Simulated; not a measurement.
# AlGeH₄N: trial inputs and their diagnosis

3 inputs were typed for AlGeH₄N. Each is run as it stands; the log then has to tell whether the result can be used.

Program: an electronic-structure code, Gaussian basis. Level of theory: the settings change from run to run. These are calculated values, not measurements.

## 1. The geometry

An earlier PBE0-D4 in a triple-zeta def2 set relaxation fixed the geometry.

7 atoms, charge 0, spin multiplicity 1.

Atoms are counted from 1 here; the program's logs count them from 0.

Bond lengths: N1–Al2 1.747 Å, N1–Ge3 1.914 Å, N1–H4 1.007 Å, Al2–Ge3 2.356 Å, Al2–H5 1.578 Å, Ge3–H6 1.547 Å, Ge3–H7 1.547 Å. Angles: Al2–N1–Ge3 79.9°, Al2–N1–H4 151.4°, Ge3–N1–H4 128.7°, N1–Al2–Ge3 53.2°, N1–Al2–H5 140.4°, Ge3–Al2–H5 166.4°, N1–Ge3–Al2 46.9°, N1–Ge3–H6 112.5°, N1–Ge3–H7 112.5°, Al2–Ge3–H6 126.4°, Al2–Ge3–H7 126.4°, H6–Ge3–H7 107.0°.

## 2. Try 1

File in.yaml:

```yaml
crystal:
  periodic: [false, false, false]
  atoms:
    - {symbol: N, position_ang: [-0.395001, -0.382321, -0.253701]}
    - {symbol: Al, position_ang: [0.172037, 0.386102, -0.770956]}
    - {symbol: Ge, position_ang: [0.303871, 0.078031, 0.603103]}
    - {symbol: H, position_ang: [-0.821970, -0.880765, -0.276148]}
    - {symbol: H, position_ang: [0.321227, 0.869902, -1.640634]}
    - {symbol: H, position_ang: [-0.280590, 0.440875, 1.504303]}
    - {symbol: H, position_ang: [0.786422, -0.597646, 0.982064]}
basis:
  gaussian: {orbitals: aug-cc-pVTZ, fitting: {mean_field: cc-pVTZ-jkfit}}
hamiltonian: {xc: {name: revPBE0}, dispersion: d3bj}
output: {forces: true}
```

On the command line:

```console
dft run in.yaml --threads 2 --pin off --events-out ev --progress --plain --max-ram 4352MiB
```

Log, cut to the lines that bear on the results:

```text
Functional definition: revPBE0
  name "revPBE0"
  cite "Zhang & Yang, Phys. Rev. Lett. 80, 890 (1998) doi:10.1103/PhysRevLett.80.890"
  cite "Adamo & Barone, J. Chem. Phys. 110, 6158 (1999) doi:10.1063/1.478522"
  cite "Perdew, Burke & Ernzerhof, Phys. Rev. Lett. 77, 3865 (1996) doi:10.1103/PhysRevLett.77.3865"
[...]
527 factors; integrals over basis functions are off by at most 6.6e-1 eV
[...]
mean field -64588.85867267 eV, -2373.5967763197 hartree, gradient 8.4e-5 eV, S^2 0.000000; 0 other end points of the search recorded, 0 dependent functions left out
[...]
reference -64588.85872627 eV, -2373.5967782896 hartree; 28, 28 occupied and 219, 219 virtual orbitals, 527 factors
Total energy: -64589.19022288 eV, -2373.6089605654 hartree
Atom 0 at    -0.395001    -0.382321    -0.253701 Å, force   -67.957156   -62.475052   -14.970911 eV/Å
Atom 1 at     0.172037     0.386102    -0.770956 Å, force    44.039447    71.465238   -78.133567 eV/Å
Atom 2 at     0.303871     0.078031     0.603103 Å, force    36.174162    51.679718    80.884699 eV/Å
Atom 3 at    -0.821970    -0.880765    -0.276148 Å, force   -35.965681   -42.025691    -0.624079 eV/Å
Atom 4 at     0.321227     0.869902    -1.640634 Å, force     3.875206    13.524805   -25.478014 eV/Å
Atom 5 at    -0.280590     0.440875     1.504303 Å, force    -9.570709     6.750802    15.329610 eV/Å
Atom 6 at     0.786422    -0.597646     0.982064 Å, force    29.404731   -38.919820    22.992263 eV/Å
Dipole moment:    -0.302702    -0.338163    -0.215340 e Å
```

Run time: 3.6 s. Hardware: 2 threads of INTEL XEON PLATINUM 8581C at 2.10GHz, shared host; peak memory 0.43 GiB.

What is wrong: It ended without an error, which proves nothing about the input. The geometry is squeezed well below its size. The shortest distance is 0.66 Å (N1–H4), against 1.01 Å in the relaxed molecule. Its energy is no property of the relaxed molecule. Fix: use the relaxed coordinates.

## 3. Try 2

File in.yaml:

```yaml
crystal:
  periodic: [false, false, false]
  atoms:
    - {symbol: N, position_ang: [-0.658336, -0.546173, -0.422835]}
    - {symbol: Al, position_ang: [0.286728, 0.643504, -1.284926]}
    - {symbol: Ge, position_ang: [0.434101, 0.111472, 1.005171]}
    - {symbol: H, position_ang: [-1.369950, -1.258236, -0.394497]}
    - {symbol: H, position_ang: [0.458895, 1.242717, -2.734390]}
    - {symbol: H, position_ang: [-0.400842, 0.734792, 2.149004]}
    - {symbol: H, position_ang: [1.310703, -0.996076, 1.636773]}
basis:
  gaussian: {orbitals: aug-pcseg-2}
magnetization: {spin_polarized: true, initial_magnetization: 6}
hamiltonian: {xc: {name: SPW92}}
output: {forces: true}
```

The command is unchanged.

Log, cut to the lines that bear on the results:

```text
Functional definition: SPW92
  name "SPW92"
  cite "Dirac, Proc. Camb. Phil. Soc. 26, 376 (1930) doi:10.1017/S0305004100016108"
  cite "Slater, Phys. Rev. 81, 385 (1951) doi:10.1103/PhysRev.81.385"
  cite "Perdew & Wang, Phys. Rev. B 45, 13244 (1992) doi:10.1103/PhysRevB.45.13244"
[...]
1173 factors; their error is unknown
[...]
mean field -64531.35256320 eV, -2371.4834657758 hartree, gradient 3.5e-5 eV, S^2 12.004218; 6 other end points of the search recorded, 0 dependent functions left out
[...]
reference -64531.35263127 eV, -2371.4834682773 hartree; 31, 25 occupied and 216, 222 virtual orbitals, 1173 factors
Total energy: -64531.35263127 eV, -2371.4834682773 hartree
Atom 0 at    -0.658336    -0.546173    -0.422835 Å, force    -1.043749    -1.277365     0.828567 eV/Å
Atom 1 at     0.286728     0.643504    -1.284926 Å, force     1.631157     2.082415    -1.586114 eV/Å
Atom 2 at     0.434101     0.111472     1.005171 Å, force     0.671323    -0.247878     3.080568 eV/Å
Atom 3 at    -1.369950    -1.258236    -0.394497 Å, force    -1.127469    -1.057126    -0.195169 eV/Å
Atom 4 at     0.458895     1.242717    -2.734390 Å, force    -0.087994     0.858307    -3.194188 eV/Å
Atom 5 at    -0.400842     0.734792     2.149004 Å, force    -0.492286     0.296786     0.674024 eV/Å
Atom 6 at     1.310703    -0.996076     1.636773 Å, force     0.449018    -0.655138     0.392312 eV/Å
Dipole moment:    -0.204284    -0.253600     0.174324 e Å
```

Wall time 9 s (2 threads of INTEL XEON PLATINUM 8581C at 2.10GHz, shared host); peak memory 0.6 GiB.

**Diagnosis.** It ended without an error, which proves nothing about the input. The spin is set far too high for this molecule. It asks for 6 unpaired electrons; the ground state has 0. Its energy belongs to an excited spin state, not the ground state. Cure: set initial_magnetization back to that of the ground state.

## 4. Try 3

File in.yaml:

```yaml
crystal:
  periodic: [false, false, false]
  atoms:
    - {symbol: N, position_ang: [-1.215419, -1.150529, -0.984583]}
    - {symbol: Al, position_ang: [0.374723, 1.223858, -3.038273]}
    - {symbol: Ge, position_ang: [0.926724, 0.312575, 2.345556]}
    - {symbol: H, position_ang: [-2.906556, -2.421169, -0.970610]}
    - {symbol: H, position_ang: [1.136496, 2.674754, -5.892553]}
    - {symbol: H, position_ang: [-0.907554, 1.541562, 4.838956]}
    - {symbol: H, position_ang: [3.122058, -2.113243, 3.911560]}
basis:
  gaussian: {orbitals: cc-pVTZ-DK}
total_charge: 1
magnetization: {spin_polarized: true, initial_magnetization: 1}
hamiltonian: {xc: {name: r2SCAN}}
accuracy: high
output: {forces: true}
```

The command is unchanged.

Log, cut to the lines that bear on the results:

```text
Functional definition: r2SCAN
  name "r2SCAN"
  cite "Furness, Kaplan, Ning, Perdew & Sun, J. Phys. Chem. Lett. 11, 8208 (2020) doi:10.1021/acs.jpclett.0c02405"
  cite "Furness, Kaplan, Ning, Perdew & Sun, J. Phys. Chem. Lett. 11, 9248 (2020) doi:10.1021/acs.jpclett.0c03077"
  parent r2scan
[...]
2257 factors; integrals over basis functions are off by at most 1.4e-8 eV
[...]
mean field -65250.63944232 eV, -2397.9167710332 hartree, gradient 9.7e-8 eV, S^2 4.164524; 12 other end points of the search recorded, 0 dependent functions left out
[...]
reference -65250.63945034 eV, -2397.9167713279 hartree; 28, 27 occupied and 135, 136 virtual orbitals, 2257 factors
Total energy: -65250.63945034 eV, -2397.9167713279 hartree
Relativity: scalar
Atom 0 at    -1.215419    -1.150529    -0.984583 Å, force    -0.997553    -0.707067    -0.074825 eV/Å
Atom 1 at     0.374723     1.223858    -3.038273 Å, force     0.050666     0.065765    -0.094185 eV/Å
Atom 2 at     0.926724     0.312575     2.345556 Å, force    -0.086021     0.023204     0.307035 eV/Å
Atom 3 at    -2.906556    -2.421169    -0.970610 Å, force     1.019647     0.758392    -0.000449 eV/Å
Atom 4 at     1.136496     2.674754    -5.892553 Å, force    -0.074434    -0.134054     0.243340 eV/Å
Atom 5 at    -0.907554     1.541562     4.838956 Å, force     0.202535    -0.134137    -0.292200 eV/Å
Atom 6 at     3.122058    -2.113243     3.911560 Å, force    -0.114839     0.127896    -0.088716 eV/Å
Dipole moment:    -0.152024     0.454468    -2.232240 e Å
```

Run time: 88 s. Hardware: 2 threads of INTEL XEON PLATINUM 8581C at 2.10GHz, shared host; peak memory 0.72 GiB.

What is wrong: The run converged, but a converged run isn't a right one. The geometry is stretched to more than twice its size. The shortest distance is 2.12 Å (N1–H4), against 1.01 Å in the relaxed molecule. It also asks for charge 1 and multiplicity 2, another species or state than the molecule above. Its coordinates are also moved off the relaxed structure. Its energy is no property of the relaxed molecule. Cure: use the relaxed coordinates, and set charge and spin to those of the species named.

## 5. Summary

```csv
try,level,ended,cause,time
1,revPBE0/aug-cc-pVTZ,converged,the geometry is squeezed well below its size,3.6 s
2,SPW92/aug-pcseg-2,converged,the spin is set far too high for this molecule,9 s
3,r2SCAN/cc-pVTZ-DK,converged,the geometry is stretched to more than twice its size,88 s
```

3 converged. The dangerous case is the input that converges on a wrong geometry, charge, spin, basis or grid: often only a look at the input shows it.

Hardware for the timed runs behind this: 2 threads of Intel Xeon Platinum 8581C. The machines were shared, and the program was a development build.
